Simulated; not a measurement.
# A Sn(100) slab cut from the Fd-3m phase: a line through an energy map, part 2 of 4

Aim: follow the energy of a Sn(100) slab cut from the Fd-3m phase (14 atoms in the cell) along one coordinate, height of Sn10 above its place in the flat dimer, with the other held at height of Sn9 above its place in the flat dimer = −0.771 Å.

DFT PBEsol, scalar-relativistic, plane waves, PAW. The steps go on from the part before.

**5. Point (−0.771 Å, −0.261 Å)**

input.yaml

```yaml
crystal:
  lattice:
    - [9.2511606991, 0.0, 0.0]
    - [0.0, 4.6255803495, 0.0]
    - [0.0, 0.0, 20.4076949379]
  atoms:
    - { symbol: Sn, position: [0.5, 0.0, 0.2457963278] }
    - { symbol: Sn, position: [0.0, 0.0, 0.2457963278] }
    - { symbol: Sn, position: [0.75, 0.0, 0.3259322579] }
    - { symbol: Sn, position: [0.25, 0.0, 0.3259322579] }
    - { symbol: Sn, position: [0.7561659443, 0.5, 0.4033241837] }
    - { symbol: Sn, position: [0.2449689612, 0.5, 0.4003116289] }
    - { symbol: Sn, position: [-0.0063081188, 0.5, 0.4925850652] }
    - { symbol: Sn, position: [0.4990227197, 0.5, 0.4755149034] }
    - { symbol: Sn, position: [0.1618390485, 0.0, 0.5137577366] }
    - { symbol: Sn, position: [0.4553707648, 0.0, 0.5387483101] }
    - { symbol: H, position: [0.5092148627, 0.3035343313, 0.1962100729] }
    - { symbol: H, position: [0.5092148627, -0.3035343313, 0.1962100729] }
    - { symbol: H, position: [-0.0092148627, -0.3035343313, 0.1962100729] }
    - { symbol: H, position: [-0.0092148627, 0.3035343313, 0.1962100729] }
basis:
  ecutwfc: 420
kpoints:
  mp_grid: { grid: [3, 6, 1] }
hamiltonian:
  xc: pbesol
scf:
  occupations: { method: gaussian, width: 0.05 }
output:
  forces: true
  eigenvalues: true
relax:
  adjacent_minimum: "off"
  f_tol: 0.03
  max_steps: 30
  constraints: [{ sites: [0, 1, 2, 3, 10, 11, 12, 13] }, { sites: [8, 9], fix: z }]
efield:
  axis: 3
  dipole_correction: true
  ramp_width: 0.04
```

Launch:

```console
$ dft run input.yaml --threads 4 --pin off --max-ram 12288MiB --backend cpu --events-out ev --progress --plain --runs-dir out
```

The log of the run:

```text
[... 76 lines left out ...]
SCF 5 converged in 6 iterations: F = -59556.191164 eV  dr2 = 9.72e-8
relax step   5: F+E_penalty+E_count = -59556.19116432 eV  Δ(F+E_penalty+E_count) = -1.182e-3 eV  max|allowed force component| = 1.692e-2 eV/Å  Δτ_max = 0.0399 Å  (6 SCF iters, accepted)
SCF converged after 6 iterations
Free energy (F): -59556.191164 eV
Harris-Foulkes:  -59556.191164 eV  (|F-HF|=1.21e-8)
Internal energy: -59556.182850 eV  (E = F + TS)
E sigma→0 (E₀):  -59556.187007 eV
Entropy (-TS):   -0.008314 eV (-0.594 meV/atom)
Fermi energy:    0.525772 eV
Dipole field:    D = 0.010027 V/Å  (p = 0.048391 e·Å, saw-weighted, corrected)
Work function:   Φ+ = 4.1431 eV   Φ− = 4.3477 eV
Levels:          The Fermi level and band energies are counted from a zero that moves with the ramp; work functions are not
--- Per-component energies (eV) ---
  E_band       = -2273.797025
  E_kinetic    = 1928.239640
  E_local      = -70577.490183  (includes V_loc(G=0)·N_el)
  E_nonlocal   = -296.476360
  E_hartree    = 35624.524380
  E_xc         = -3821.090002
  E_vxc        = -1007.369307  (∫ρ·V_xc dr)
  E_paw        = -40664.695400  (= ΣΔE_a)
  E_vpaw       = -3569.093507  (= ΣTr[D̂ρ^β])
  E_aug_tail   = -0.004369  (compensation charges beyond the density's cutoff)
  E_efield     = 0.000243  (sawtooth field / dipole correction)
  E_vefield    = -0.676696  (∫n·V_field dr)
  E_ewald      = 18247.960803
  E_core_change = 2.848398  (= ΣΔE_core)
  E_smearing   = -0.008314  (= −TS)
  E_closure    = 0.000000  (closes the sum)
  Σ components = -59556.191164   (vs F -59556.191164, Δ=0.00e0)
--- Forces (eV/Å), atoms counted from 1 ---
  atom   1  Sn     0.03401724     0.00000000     0.20463075
  atom   2  Sn    -0.09390105     0.00000000     0.05197980
  atom   3  Sn     0.35090184     0.00000000    -0.40400087
  atom   4  Sn    -0.33537809     0.00000000    -0.81919326
  atom   5  Sn    -0.00160679     0.00000000     0.00479089
  atom   6  Sn     0.01692087     0.00000000    -0.01090949
  atom   7  Sn    -0.00471765     0.00000000     0.01484209
  atom   8  Sn     0.00244906     0.00000000    -0.00955332
  atom   9  Sn    -0.01274668     0.00000000    -0.04606497
  atom  10  Sn     0.00323656     0.00000000     1.00921326
  atom  11  H     -0.02844477     0.00188315     0.02064082
  atom  12  H     -0.02844477    -0.00188315     0.02064082
  atom  13  H      0.04886892     0.03775545    -0.01850846
  atom  14  H      0.04886892    -0.03775545    -0.01850846
  max |Σ_I F_I| component: 2.36e-5 eV/Å
--- Band table (eV; the first three rows and the last of 8) ---
  k-point 0: bands = ["-21.4260", "-21.4236", "-21.3840", "-21.3579", "-21.3208", "-21.2447", "-21.2297", "-21.2126", "-21.1515", "-21.1496", "-21.1424", "-21.1216", "-21.0990", "-21.0773", "-21.0543", "-21.0476", "-21.0343", "-21.0169", "-21.0083", "-20.9831", "-20.9639", "-20.9616", "-20.9501", "-20.9299", "-20.9013", "-20.8971", "-20.8857", "-20.8660", "-20.8185", "-20.8183", "-20.8072", "-20.7994", "-20.7915", "-20.7594", "-20.7551", "-20.7449", "-20.7384", "-20.7286", "-20.6723", "-20.6634", "-20.6117", "-20.5683", "-20.5620", "-20.5398", "-20.5363", "-20.5302", "-20.5153", "-20.4927", "-20.4902", "-20.4195", "-10.1649", "-9.0965", "-8.6612", "-8.2944", "-7.8953", "-7.4057", "-5.8476", "-5.0251", "-4.0417", "-3.7168", "-2.7922", "-2.3527", "-1.9356", "-1.8415", "-1.7376", "-1.5718", "-0.9596", "-0.9469", "-0.6470", "-0.4702", "-0.2850", "-0.1232", "0.5988", "0.9461", "1.0635", "1.3836", "1.6561", "1.9916", "2.4612", "2.9234", "3.3219", "3.3739", "3.5013", "3.7851", "4.0409", "4.3112", "4.5692"]
[... 3 lines left out ...]
--- Relaxed structure (5 steps of the walk, 5 accepted, 0 SCFs on fresh bases) ---
  F+E_penalty+E_count = -59556.19116432 eV   max|allowed force component| = 1.692e-2 eV/Å
  atoms:
    - { symbol: Sn, position: [0.49999999999999994, 0.0, 0.24579632780000002] }
    - { symbol: Sn, position: [0.0, 0.0, 0.24579632780000002] }
    - { symbol: Sn, position: [0.75, 0.0, 0.3259322579] }
    - { symbol: Sn, position: [0.24999999999999997, 0.0, 0.3259322579] }
    - { symbol: Sn, position: [0.7679384123178036, 0.49999999999999994, 0.40182948613819175] }
    - { symbol: Sn, position: [0.23638307132198003, 0.49999999999999994, 0.39943197932744795] }
    - { symbol: Sn, position: [-0.005274892983920899, 0.49999999999999994, 0.4969827600690907] }
    - { symbol: Sn, position: [0.502354781514886, 0.49999999999999994, 0.46589851543227084] }
    - { symbol: Sn, position: [0.16628517912365648, 0.0, 0.5137577366] }
    - { symbol: Sn, position: [0.46434647410151253, 0.0, 0.5387483101] }
    - { symbol: H, position: [0.5092148627, 0.3035343313, 0.1962100729] }
    - { symbol: H, position: [0.5092148627, -0.3035343313, 0.1962100729] }
    - { symbol: H, position: [-0.0092148627, -0.3035343313, 0.1962100729] }
    - { symbol: H, position: [-0.0092148627, 0.3035343313, 0.1962100729] }
```

Run time: 1.8 min. Hardware: 4 threads of Arm Neoverse V1, shared host; peak memory 1.8 GiB.

The relaxation lowered the energy by 0.102 eV over 5 steps; the largest move was 0.20 Å.

From the log: work function 4.14 eV (top face), 4.35 eV (bottom face); gap on the mesh 0.03 eV, too small against the smearing to count; dipole along +c 0.048 e·Å per cell.

(Part 2 of 4 ends here.)
